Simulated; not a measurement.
# RuRh: what a guessed cell relaxes into

The task: take a trial cell of RuRh to zero force and stress.

Computed with an electronic-structure code (DFT PBE, scalar-relativistic, plane waves, PAW, unless a step's input says otherwise).

### Step 1. Starting point

It takes space group F-43m (No. 216, cubic). The conventional cell has a = 4.812 Å, b = 4.812 Å, c = 4.812 Å, α = 90.00°, β = 90.00°, γ = 90.00°. Ru (site symmetry -43m) has 4 Rh at 2.08 Å in its first shell of neighbours. Rh (site symmetry -43m) is surrounded by 4 Ru at 2.08 Å.

Structure file:

```xyz
2
Lattice="0.0000 2.4060 2.4060 2.4060 0.0000 2.4060 2.4060 2.4060 0.0000" Properties=species:S:1:pos:R:3 pbc="T T T"
Ru    0.0000    0.0000    0.0000
Rh    1.2030    1.2030    1.2030
```

Recipe of the guess: species swapped into a database cell of HgS (F-43m, No. 216), with Ru on the Hg sites and Rh on the S sites. Lengths come from tabulated atomic sizes and are only a guess.

### Step 2. Probe: one point on a coarse mesh

input.yaml

```yaml
crystal:
  lattice:
    - [0.0, 2.40602271, 2.40602271]
    - [2.40602271, 0.0, 2.40602271]
    - [2.40602271, 2.40602271, 0.0]
  atoms:
    - { symbol: Ru, position: [0.0, 0.0, 0.0] }
    - { symbol: Rh, position: [0.25, 0.25, 0.25] }
basis:
  ecutwfc: 420
kpoints:
  mp_grid: { grid: [6, 6, 6] }
hamiltonian:
  xc: pbe
scf:
  occupations: { method: gaussian, width: 0.1 }
  lower_state_search: "off"
output:
  forces: true
  stress: true
  eigenvalues: true
```

Launch:

```console
> dft run input.yaml --threads 1 --pin off --max-ram 2560MiB --backend cpu --events-out ev --progress --plain --runs-dir out
```

The program printed:

```text
Warning: RAYON_NUM_THREADS=1 ignored (pool sized by the plan → 1); use --threads N
Engine: dft, x86_64-unknown-linux-gnu
Pseudopotentials: kind: paw
Pseudopotential: Ru, paw, valence charge 16, recommended cutoff 420 eV (normal), Ru.paw
Pseudopotential: Rh, paw, valence charge 17, recommended cutoff 420 eV (normal), Rh.paw
Functional definition: PBE
  parameter kappa = 0.804
  parameter beta = 0.06672455060314922
  exchange = pbe_x(kappa = kappa, mu = beta*pi^2/3)
  correlation = pbe_c(beta = beta)
Crystal: 2 atoms, lattice volume = 27.857 Å³
Basis set: ecut = 420 eV, 537 PW (Γ), exchange–correlation on 48×48×48 points (8 copies of the dense FFT grid, shifted against one another)
Bands: 21, of which v1, the nominal top of the filled ones, is band 17 counted from 1 (16 counted from 0)
Symmetry: 24 space group operations
Space group: F-43m (ITA 216), of the structure as read, at distance tolerance 3.0e-5 Å
k-points: 16 of 216 (time reversal used)
Non-local potential: Ru, projectors of the file, l = 0: 3, l = 1: 2, l = 2: 2, l = 3: 1
Non-local potential: Rh, projectors of the file, l = 0: 3, l = 1: 2, l = 2: 2, l = 3: 1
PAW form: soft (Blöchl's): semilocal exchange-correlation on the pseudo side does not see the compensation charge
PAW one-centre angular grid: Ru, 590 points (default); XC on 64 Gauss nodes
PAW one-centre angular grid: Rh, 590 points (default); XC on 64 Gauss nodes
Initial density: superposition of atomic densities (neutral atoms: chi_scale 0, normalization atom), corrected by the library's trained network
Initial wavefunctions: pseudopotential atomic-orbital guess
Functional: x = pbe(κ = 0.804, μ = 0.2195149727645171), c = pbe(β = 0.06672455060314922)
SCF iter   1: F=—  HF=-12275.292775 eV  |F-HF|=—  |Δ(HF+E_count)|=         —  Δρ=1.51e-2  dr2=6.94e-2  ethr=1.77e-3  ⟨swp⟩=5.4  Hψ=1522  notcnv=0
preconditioner: auto → Kerker (q_TF=auto, 2.806 Å⁻¹)  [metal: Δε(μ)=0.048 eV  Ē_g=8.967 eV  σ=0.100 eV  W_gap=0.26  n_scr=14 (ndim 8)  ℏωp=29.0 eV  f_vac=0.000  D(μ)=2.34/eV (n_scr^D=26)]
SCF iter   2: F=—  HF=-12275.273017 eV  |F-HF|=—  |Δ(HF+E_count)|=   1.98e-2  Δρ=8.68e-3  dr2=2.49e-2  ethr=2.10e-4  ⟨swp⟩=1.0  Hψ=464  notcnv=0
SCF iter   3: F=—  HF=-12275.261446 eV  |F-HF|=—  |Δ(HF+E_count)|=   1.16e-2  Δρ=1.64e-3  dr2=6.90e-4  ethr=7.55e-5  ⟨swp⟩=2.0  Hψ=470  notcnv=0
SCF iter   4: F=—  HF=-12275.261360 eV  |F-HF|=—  |Δ(HF+E_count)|=   8.61e-5  Δρ=3.92e-4  dr2=3.90e-5  ethr=2.09e-6  ⟨swp⟩=2.8  Hψ=520  notcnv=0
SCF iter   5: F=—  HF=-12275.261359 eV  |F-HF|=—  |Δ(HF+E_count)|=   1.95e-7  Δρ=1.19e-4  dr2=3.08e-6  ethr=1.18e-7  ⟨swp⟩=2.1  Hψ=468  notcnv=0
SCF iter   6: F=-12275.261361 eV  HF=-12275.261361 eV  |F-HF|=7.38e-8  |Δ(HF+E_count)|=   1.34e-6  Δρ=2.51e-5  dr2=8.94e-8  ethr=3.03e-10  ⟨swp⟩=5.4  Hψ=1580  notcnv=0
SCF 1 converged in 6 iterations: F = -12275.261361 eV  dr2 = 8.94e-8
SCF converged after 6 iterations
Free energy (F): -12275.261361 eV
Harris-Foulkes:  -12275.261361 eV  (|F-HF|=7.38e-8)
Internal energy: -12275.251634 eV  (E = F + TS)
E sigma→0 (E₀):  -12275.256498 eV
Entropy (-TS):   -0.009727 eV (-4.863 meV/atom)
Fermi energy:    23.063346 eV
--- Per-component energies (eV) ---
  E_band       = -173.940365
  E_kinetic    = 1117.860924
  E_local      = -3505.177090  (includes V_loc(G=0)·N_el)
  E_nonlocal   = 710.994174
  E_hartree    = 1265.543822
  E_xc         = -418.914114
  E_vxc        = -526.545278  (∫ρ·V_xc dr)
  E_paw        = -7054.183912  (= ΣΔE_a)
  E_vpaw       = -502.167392  (= ΣTr[D̂ρ^β])
  E_aug_tail   = 0.000678  (compensation charges beyond the density's cutoff)
  E_ewald      = -4391.376116
  E_smearing   = -0.009727  (= −TS)
  E_closure    = -0.000000  (closes the sum)
  Σ components = -12275.261361   (vs F -12275.261361, Δ=0.00e0)
--- Forces (eV/Å), atoms counted from 1 ---
  atom   1  Ru    -0.00000000     0.00000000    -0.00000000
  atom   2  Rh     0.00000000    -0.00000000    -0.00000000
  max |Σ_I F_I| component: 1.11e-16 eV/Å
--- Stress (GPa, compression-positive) ---
      144.261047      -0.000000      -0.000000
        0.000000     144.261047       0.000000
       -0.000000       0.000000     144.261047
  P = ⅓ Tr σ = 144.2610 GPa (1442.610 kbar)
--- Band table (eV; the first three rows and the last of 16) ---
  k-point 0: bands = ["-57.1181", "-50.2349", "-25.3291", "-25.3291", "-25.3291", "-20.3401", "-20.3401", "-20.3401", "15.2905", "16.1557", "16.1557", "17.5978", "17.5978", "17.5978", "21.6997", "21.6997", "21.6997", "25.2831", "25.2831", "36.4489", "36.9188"]
  k-point 1: bands = ["-57.1061", "-50.2564", "-25.3547", "-25.3547", "-25.3198", "-20.3356", "-20.3052", "-20.3052", "15.9199", "15.9678", "15.9678", "17.5947", "17.9673", "17.9673", "21.0497", "21.6092", "21.6092", "25.2238", "25.2238", "34.2249", "36.8160"]
  k-point 2: bands = ["-57.0818", "-50.2996", "-25.4048", "-25.4048", "-25.3035", "-20.3220", "-20.2365", "-20.2365", "16.0893", "16.0893", "16.4903", "17.7756", "17.7756", "18.3893", "20.4739", "22.0832", "22.0832", "24.9200", "24.9200", "30.2852", "34.3686"]
  k-point 15: bands = ["-57.0531", "-50.3501", "-25.5627", "-25.5514", "-25.0678", "-20.5409", "-20.0622", "-20.0421", "15.0968", "15.1113", "17.6754", "17.6885", "19.1918", "20.2589", "20.7134", "20.8729", "25.2513", "25.4847", "26.9291", "27.3986", "28.2536"]
```

It took 2.5 s on 1 thread of AMD EPYC (Zen 3), shared host; peak memory 0.31 GiB.

The probe gives pressure 144.3 GPa, largest force 0.00 eV/Å, gap on this mesh none (metal). A guess like this is first relaxed loosely on the coarse mesh.

### Step 3. Coarse relaxation

Changes to input.yaml since step 2:

```diff
@@ -21 +21,6 @@
   eigenvalues: true
+relax:
+  adjacent_minimum: "off"
+  f_tol: 0.04
+  max_steps: 70
+  cell: { stress_tol: 0.4 }
```

Launch:

```console
> dft run input.yaml --threads 1 --pin off --max-ram 2560MiB --backend cpu --events-out ev --progress --plain --runs-dir out
```

The program printed:

```text
Warning: RAYON_NUM_THREADS=1 ignored (pool sized by the plan → 1); use --threads N
[... 9 set-up lines as earlier in the session ...]
Crystal: 2 atoms, lattice volume = 27.857 Å³
Basis set: ecut = 420 eV, 537 PW (Γ), exchange–correlation on 48×48×48 points (8 copies of the dense FFT grid, shifted against one another)
Bands: 21, of which v1, the nominal top of the filled ones, is band 17 counted from 1 (16 counted from 0)
[... 2 set-up lines as earlier in the session ...]
k-points: 16 of 216 (time reversal used)
[... 8 set-up lines as earlier in the session ...]
SCF iter   1: F=—  HF=-12275.292775 eV  |F-HF|=—  |Δ(HF+E_count)|=         —  Δρ=1.51e-2  dr2=6.94e-2  ethr=1.77e-3  ⟨swp⟩=5.4  Hψ=1522  notcnv=0
preconditioner: auto → Kerker (q_TF=auto, 2.806 Å⁻¹)  [metal: Δε(μ)=0.048 eV  Ē_g=8.967 eV  σ=0.100 eV  W_gap=0.26  n_scr=14 (ndim 8)  ℏωp=29.0 eV  f_vac=0.000  D(μ)=2.34/eV (n_scr^D=26)]
SCF iter   2: F=—  HF=-12275.273017 eV  |F-HF|=—  |Δ(HF+E_count)|=   1.98e-2  Δρ=8.68e-3  dr2=2.49e-2  ethr=2.10e-4  ⟨swp⟩=1.0  Hψ=464  notcnv=0
SCF iter   3: F=—  HF=-12275.261446 eV  |F-HF|=—  |Δ(HF+E_count)|=   1.16e-2  Δρ=1.64e-3  dr2=6.90e-4  ethr=7.55e-5  ⟨swp⟩=2.0  Hψ=470  notcnv=0
SCF iter   4: F=—  HF=-12275.261360 eV  |F-HF|=—  |Δ(HF+E_count)|=   8.61e-5  Δρ=3.92e-4  dr2=3.90e-5  ethr=2.09e-6  ⟨swp⟩=2.8  Hψ=520  notcnv=0
SCF iter   5: F=—  HF=-12275.261359 eV  |F-HF|=—  |Δ(HF+E_count)|=   1.95e-7  Δρ=1.19e-4  dr2=3.08e-6  ethr=1.18e-7  ⟨swp⟩=2.1  Hψ=468  notcnv=0
SCF iter   6: F=-12275.261361 eV  HF=-12275.261361 eV  |F-HF|=7.38e-8  |Δ(HF+E_count)|=   1.34e-6  Δρ=2.51e-5  dr2=8.94e-8  ethr=3.03e-10  ⟨swp⟩=5.4  Hψ=1580  notcnv=0
SCF 1 converged in 6 iterations: F = -12275.261361 eV  dr2 = 8.94e-8
relax step   1: F+E_penalty+E_count = -12275.26136079 eV  Δ(F+E_penalty+E_count) = +0.000e0 eV  max|allowed force component| = 3.331e-16 eV/Å  Δτ_max = 0.0000 Å  P = +144.261 GPa  Ω = 27.857 Å³  (6 SCF iters, dr2 threshold 1.00e-7 eV, accepted)
Crystal: 2 atoms, lattice volume = 32.133 Å³
Basis set: ecut = 420 eV, 609 PW (Γ), exchange–correlation on 48×48×48 points (8 copies of the dense FFT grid, shifted against one another)
Initial density: handed on by an earlier stage of this run
Initial wavefunctions: those handed on with the density
iter 1 solved again at ethr=2.31e-4 eV; its pass at ethr=3.10e-3 eV (dr2=7.62e-2 eV) is discarded
SCF iter   1: F=—  HF=-12277.941636 eV  |F-HF|=—  |Δ(HF+E_count)|=         —  Δρ=1.47e-2  dr2=7.46e-2  ethr=2.31e-4  ⟨swp⟩=2.0  Hψ=1846  notcnv=0
preconditioner: auto → none  [insulator: Δε(μ)=0.113 eV  Ē_g=7.764 eV  σ=0.100 eV  W_gap=0.56  n_scr=14 (ndim 8)  ℏωp=27.0 eV  f_vac=0.000  D(μ)=1.83/eV (n_scr^D=14)  ε∞_Penn≈13.1]
SCF iter   2: F=—  HF=-12277.931765 eV  |F-HF|=—  |Δ(HF+E_count)|=   9.87e-3  Δρ=4.68e-3  dr2=7.19e-3  ethr=2.26e-4  ⟨swp⟩=2.8  Hψ=553  notcnv=0
SCF iter   3: F=—  HF=-12277.932090 eV  |F-HF|=—  |Δ(HF+E_count)|=   3.24e-4  Δρ=1.25e-3  dr2=2.93e-4  ethr=2.18e-5  ⟨swp⟩=1.0  Hψ=336  notcnv=0
SCF iter   4: F=—  HF=-12277.932211 eV  |F-HF|=—  |Δ(HF+E_count)|=   1.21e-4  Δρ=1.79e-4  dr2=3.39e-6  ethr=8.89e-7  ⟨swp⟩=2.7  Hψ=537  notcnv=0
SCF iter   5: F=—  HF=-12277.932217 eV  |F-HF|=—  |Δ(HF+E_count)|=   5.73e-6  Δρ=2.16e-5  dr2=6.47e-8  ethr=1.03e-8  ⟨swp⟩=2.0  Hψ=597  notcnv=0
SCF iter   6: F=-12277.932217 eV  HF=-12277.932217 eV  |F-HF|=9.31e-10  |Δ(HF+E_count)|=   4.09e-8  Δρ=2.29e-6  dr2=1.56e-9  ethr=1.96e-10  ⟨swp⟩=2.2  Hψ=1172  notcnv=0
SCF 2 converged in 6 iterations: F = -12277.932217 eV  dr2 = 1.56e-9
relax step   2: F+E_penalty+E_count = -12277.93221677 eV  Δ(F+E_penalty+E_count) = -2.671e0 eV  max|allowed force component| = 1.295e-16 eV/Å  Δτ_max = 0.0000 Å  P = +64.738 GPa  Ω = 32.133 Å³  energy of the carried Pulay correction = -3.849e-3 eV  (6 SCF iters, dr2 threshold 2.00e-7 eV, accepted)
Crystal: 2 atoms, lattice volume = 36.701 Å³
Basis set: ecut = 420 eV, 725 PW (Γ), exchange–correlation on 48×48×48 points (8 copies of the dense FFT grid, shifted against one another)
iter 1 solved again at ethr=1.52e-4 eV; its pass at ethr=3.10e-3 eV (dr2=5.01e-2 eV) is discarded
SCF iter   1: F=—  HF=-12279.070324 eV  |F-HF|=—  |Δ(HF+E_count)|=         —  Δρ=1.10e-2  dr2=5.01e-2  ethr=1.52e-4  ⟨swp⟩=2.0  Hψ=1806  notcnv=0
preconditioner: auto → Kerker (q_TF=auto, 2.680 Å⁻¹)  [metal: Δε(μ)=0.039 eV  Ē_g=6.781 eV  σ=0.100 eV  W_gap=0.22  n_scr=14 (ndim 8)  ℏωp=25.3 eV  f_vac=0.000  D(μ)=2.46/eV (n_scr^D=26)]
SCF iter   2: F=—  HF=-12279.067980 eV  |F-HF|=—  |Δ(HF+E_count)|=   2.34e-3  Δρ=5.66e-3  dr2=1.28e-2  ethr=1.52e-4  ⟨swp⟩=1.0  Hψ=336  notcnv=0
SCF iter   3: F=—  HF=-12279.067534 eV  |F-HF|=—  |Δ(HF+E_count)|=   4.46e-4  Δρ=6.73e-4  dr2=8.96e-5  ethr=3.89e-5  ⟨swp⟩=1.6  Hψ=350  notcnv=0
SCF iter   4: F=—  HF=-12279.067576 eV  |F-HF|=—  |Δ(HF+E_count)|=   4.23e-5  Δρ=9.88e-5  dr2=2.01e-6  ethr=2.71e-7  ⟨swp⟩=2.5  Hψ=550  notcnv=0
iter 5 did not close the SCF: its close was put off for the readings that it lacked (scf_convergence_deferred on its scf_iter line)
SCF iter   5: F=-12279.067577 eV  HF=-12279.067578 eV  |F-HF|=1.49e-8  |Δ(HF+E_count)|=   1.53e-6  Δρ=2.40e-5  dr2=1.69e-7  ethr=6.08e-9  ⟨swp⟩=2.0  Hψ=546  notcnv=0
SCF iter   6: F=-12279.067578 eV  HF=-12279.067578 eV  |F-HF|=1.09e-8  |Δ(HF+E_count)|=   5.29e-8  Δρ=5.72e-6  dr2=1.00e-8  ethr=5.13e-10  ⟨swp⟩=2.4  Hψ=1195  notcnv=0
SCF 3 converged in 6 iterations: F = -12279.067578 eV  dr2 = 1.00e-8
relax step   3: F+E_penalty+E_count = -12279.06757757 eV  Δ(F+E_penalty+E_count) = -1.135e0 eV  max|allowed force component| = 1.469e-16 eV/Å  Δτ_max = 0.0000 Å  P = +19.739 GPa  Ω = 36.701 Å³  energy of the carried Pulay correction = -7.403e-3 eV  (6 SCF iters, dr2 threshold 2.00e-7 eV, accepted)
[... 12 lines left out ...]
relax step   4: F+E_penalty+E_count = -12279.24460691 eV  Δ(F+E_penalty+E_count) = -1.770e-1 eV  max|allowed force component| = 1.203e-16 eV/Å  Δτ_max = 0.0000 Å  P = +4.475 GPa  Ω = 39.137 Å³  energy of the carried Pulay correction = -9.104e-3 eV  (6 SCF iters, dr2 threshold 2.00e-7 eV, accepted)
[... 12 lines left out ...]
relax step   5: F+E_penalty+E_count = -12279.25579520 eV  Δ(F+E_penalty+E_count) = -1.119e-2 eV  max|allowed force component| = 1.110e-16 eV/Å  Δτ_max = 0.0000 Å  P = -0.096 GPa  Ω = 40.012 Å³  energy of the carried Pulay correction = -9.685e-3 eV  (6 SCF iters, dr2 threshold 2.00e-7 eV, accepted)
[... 11 lines left out ...]
relax step   6: F+E_penalty+E_count = -12279.33240003 eV  Δ(F+E_penalty+E_count) = -7.660e-2 eV  max|allowed force component| = 1.168e-16 eV/Å  Δτ_max = 0.0000 Å  P = +3.409 GPa  Ω = 40.012 Å³  stress off target by 3.41e0 GPa  SCF on the basis re-selected at this cell (its energy is not comparable with the rows above)  (6 SCF iters)
[... 14 lines left out ...]
relax step   7: F+E_penalty+E_count = -12279.34080183 eV  Δ(F+E_penalty+E_count) = -8.402e-3 eV  max|allowed force component| = 1.006e-16 eV/Å  Δτ_max = 0.0000 Å  P = +0.687 GPa  Ω = 40.702 Å³  energy of the carried Pulay correction = -3.302e-4 eV  (6 SCF iters, dr2 threshold 2.00e-7 eV, accepted)
[... 12 lines left out ...]
relax step   8: F+E_penalty+E_count = -12279.34110562 eV  Δ(F+E_penalty+E_count) = -3.038e-4 eV  max|allowed force component| = 8.789e-17 eV/Å  Δτ_max = 0.0000 Å  P = +0.045 GPa  Ω = 40.876 Å³  energy of the carried Pulay correction = -4.223e-4 eV  (6 SCF iters, dr2 threshold 2.00e-7 eV, accepted)
iter 1 solved again at ethr=3.01e-7 eV; its pass at ethr=3.10e-3 eV (dr2=9.95e-5 eV) is discarded
SCF iter   1: F=—  HF=-12279.341318 eV  |F-HF|=—  |Δ(HF+E_count)|=         —  Δρ=2.02e-4  dr2=4.86e-7  ethr=3.01e-7  ⟨swp⟩=3.0  Hψ=2342  notcnv=0
preconditioner: auto → none  [insulator: Δε(μ)=0.240 eV  Ē_g=6.015 eV  σ=0.100 eV  W_gap=0.56  n_scr=14 (ndim 8)  ℏωp=23.9 eV  f_vac=0.003  D(μ)=2.84/eV (n_scr^D=26)  ε∞_Penn≈16.9]
SCF iter   2: F=—  HF=-12279.341420 eV  |F-HF|=—  |Δ(HF+E_count)|=   1.02e-4  Δρ=1.00e-4  dr2=1.10e-7  ethr=1.47e-9  ⟨swp⟩=2.3  Hψ=553  notcnv=0
SCF iter   3: F=—  HF=-12279.341455 eV  |F-HF|=—  |Δ(HF+E_count)|=   3.49e-5  Δρ=5.67e-6  dr2=2.42e-9  ethr=3.33e-10  ⟨swp⟩=1.2  Hψ=356  notcnv=0
iter 4 did not close the SCF: its close was put off for the readings that it lacked (scf_convergence_deferred on its scf_iter line)
SCF iter   4: F=-12279.341455 eV  HF=-12279.341455 eV  |F-HF|=1.79e-9  |Δ(HF+E_count)|=   9.68e-8  Δρ=8.75e-7  dr2=4.35e-11  ethr=7.32e-12  ⟨swp⟩=2.0  Hψ=594  notcnv=0
iter 5 did not close the SCF: its close was put off for the readings that it lacked (scf_convergence_deferred on its scf_iter line)
SCF iter   5: F=-12279.341455 eV  HF=-12279.341455 eV  |F-HF|=1.27e-11  |Δ(HF+E_count)|=   1.78e-9  Δρ=7.92e-8  dr2=7.32e-13  ethr=1.00e-12  ⟨swp⟩=1.0  Hψ=336  notcnv=0
SCF iter   6: F=-12279.341455 eV  HF=-12279.341455 eV  |F-HF|=3.64e-12  |Δ(HF+E_count)|=  1.09e-11  Δρ=1.26e-8  dr2=3.87e-14  ethr=1.00e-12  ⟨swp⟩=1.9  Hψ=757  notcnv=0
SCF 9 converged in 6 iterations: F = -12279.341455 eV  dr2 = 3.87e-14
relax step   9: F+E_penalty+E_count = -12279.34145520 eV  Δ(F+E_penalty+E_count) = -3.496e-4 eV  max|allowed force component| = 1.064e-16 eV/Å  Δτ_max = 0.0000 Å  P = +0.023 GPa  Ω = 40.876 Å³  stress off target by 2.29e-2 GPa  SCF on the basis re-selected at this cell (its energy is not comparable with the rows above)  (6 SCF iters)
basis re-selected at this cell: Δ(F+E_penalty+E_count) = -3.496e-4 eV, ΔP = -0.022 GPa vs the last step (what re-selecting the basis moved, of the pressure what is left beyond the Pulay correction that the steps carried, after the strain that the cell walked since its last selection, with what the two solves' SCF thresholds leave and, on support functions, any second-order correction that the steps lacked; it is no measure of the basis error at this ecutwfc). This SCF's stress stands 2.29e-2 GPa from its target on what of the cell is left free (relax.cell.stress_tol is 4.00e-1 GPa) and its largest allowed force component is 1.06e-16 eV/Å (relax.f_tol is 4.00e-2 eV/Å): within both
SCF converged after 6 iterations
Free energy (F): -12279.341455 eV
Harris-Foulkes:  -12279.341455 eV  (|F-HF|=3.64e-12)
Internal energy: -12279.327271 eV  (E = F + TS)
E sigma→0 (E₀):  -12279.334363 eV
Entropy (-TS):   -0.014185 eV (-7.092 meV/atom)
Fermi energy:    14.001684 eV
--- Per-component energies (eV) ---
  E_band       = -433.104952
  E_kinetic    = 1085.833129
  E_local      = -4275.777933  (includes V_loc(G=0)·N_el)
  E_nonlocal   = 701.479378
  E_hartree    = 1532.027380
  E_xc         = -409.296475
  E_vxc        = -513.391641  (∫ρ·V_xc dr)
  E_paw        = -7049.151917  (= ΣΔE_a)
  E_vpaw       = -495.303332  (= ΣTr[D̂ρ^β])
  E_aug_tail   = 0.000677  (compensation charges beyond the density's cutoff)
  E_ewald      = -3864.441509
  E_smearing   = -0.014185  (= −TS)
  E_closure    = -0.000000  (closes the sum)
  Σ components = -12279.341455   (vs F -12279.341455, Δ=0.00e0)
--- Forces (eV/Å), atoms counted from 1 ---
  atom   1  Ru    -0.00000000     0.00000000     0.00000000
  atom   2  Rh     0.00000000    -0.00000000    -0.00000000
  max |Σ_I F_I| component: 6.48e-17 eV/Å
--- Stress (GPa, compression-positive) ---
        0.022891      -0.000000      -0.000000
       -0.000000       0.022891       0.000000
       -0.000000       0.000000       0.022891
  P = ⅓ Tr σ = 0.0229 GPa (0.229 kbar)
--- Band table (eV; the first three rows and the last of 16) ---
  k-point 0: bands = ["-65.1010", "-58.8463", "-33.0365", "-33.0365", "-33.0365", "-28.8463", "-28.8463", "-28.8463", "8.2682", "9.7458", "9.7458", "10.1870", "10.1870", "10.1870", "12.9088", "12.9088", "12.9088", "14.9559", "14.9559", "26.3269", "26.7648"]
  k-point 1: bands = ["-65.1000", "-58.8479", "-33.0401", "-33.0401", "-33.0354", "-28.8488", "-28.8419", "-28.8419", "8.7378", "9.5849", "9.5849", "10.1952", "10.4689", "10.4689", "12.6078", "12.8837", "12.8837", "14.9350", "14.9350", "22.9642", "25.3899"]
  k-point 2: bands = ["-65.0981", "-58.8512", "-33.0472", "-33.0472", "-33.0332", "-28.8535", "-28.8330", "-28.8330", "9.6074", "9.6406", "9.6406", "10.4106", "10.4668", "10.4668", "12.3958", "13.1451", "13.1451", "14.7892", "14.7892", "18.8197", "24.3980"]
  k-point 15: bands = ["-65.0959", "-58.8549", "-33.0704", "-33.0683", "-33.0025", "-28.8852", "-28.8115", "-28.8080", "9.1179", "9.1262", "10.3788", "10.4961", "11.4005", "11.8914", "11.9322", "12.4460", "15.0866", "15.1786", "16.7341", "16.8958", "17.9733"]
--- Relaxed structure (7 steps of the walk, 7 accepted, 2 SCFs on fresh bases) ---
  F+E_penalty+E_count = -12279.34145520 eV   max|allowed force component| = 1.064e-16 eV/Å   (the final SCF, on the basis selected at the relaxed cell)
  cell:  # Å, volume = 40.8762 Å³
    - [3.787863823705055e-33, 2.7340951176407975, 2.7340951176407975]
    - [2.7340951176407975, -5.140864373720599e-33, 2.7340951176407975]
    - [2.7340951176407975, 2.7340951176407975, 1.6310651081223492e-32]
  atoms:
    - { symbol: Ru, position: [6.453725524736254e-34, 1.652620670546157e-33, 2.684883228637045e-34] }
    - { symbol: Rh, position: [0.25, 0.25, 0.25] }
```

Run time: 22 s. Hardware: 1 thread of AMD EPYC (Zen 3), shared host; peak memory 0.34 GiB.

Step by step:

```csv
step,energy from step 1 (eV/cell),largest force component (eV/Å),pressure (GPa),volume (Å³)
1,0.0000,0.0000,144.26,27.86
2,-2.6709,0.0000,64.74,32.13
3,-3.8062,0.0000,19.74,36.70
4,-3.9832,0.0000,4.47,39.14
5,-3.9944,0.0000,-0.10,40.01
6,-4.0710,0.0000,3.41,40.01
7,-4.0794,0.0000,0.69,40.70
8,-4.0797,0.0000,0.04,40.88
9,-4.0801,0.0000,0.02,40.88
```

Step 1 is the start. Steps 6, 9 each repeat the geometry before them on a plane-wave basis chosen anew, so the energy can jump there without any move.

Lengths and angles in the start's conventional setting:

|  | before | after | change |
| --- | --- | --- | --- |
| a (Å) | 4.812 | 5.468 | +13.6 % |
| b (Å) | 4.812 | 5.468 | +13.6 % |
| c (Å) | 4.812 | 5.468 | +13.6 % |
| volume (Å³/atom) | 13.93 | 20.44 | +46.7 % |
| shortest distance (Å) | 2.084 | 2.368 | +13.6 % |
| space group (0.01 Å) | F-43m | F-43m | same |

The run keeps the 24 symmetry operations of the start, so it could not have lowered the symmetry.

(Continued in part 2 of 2.)
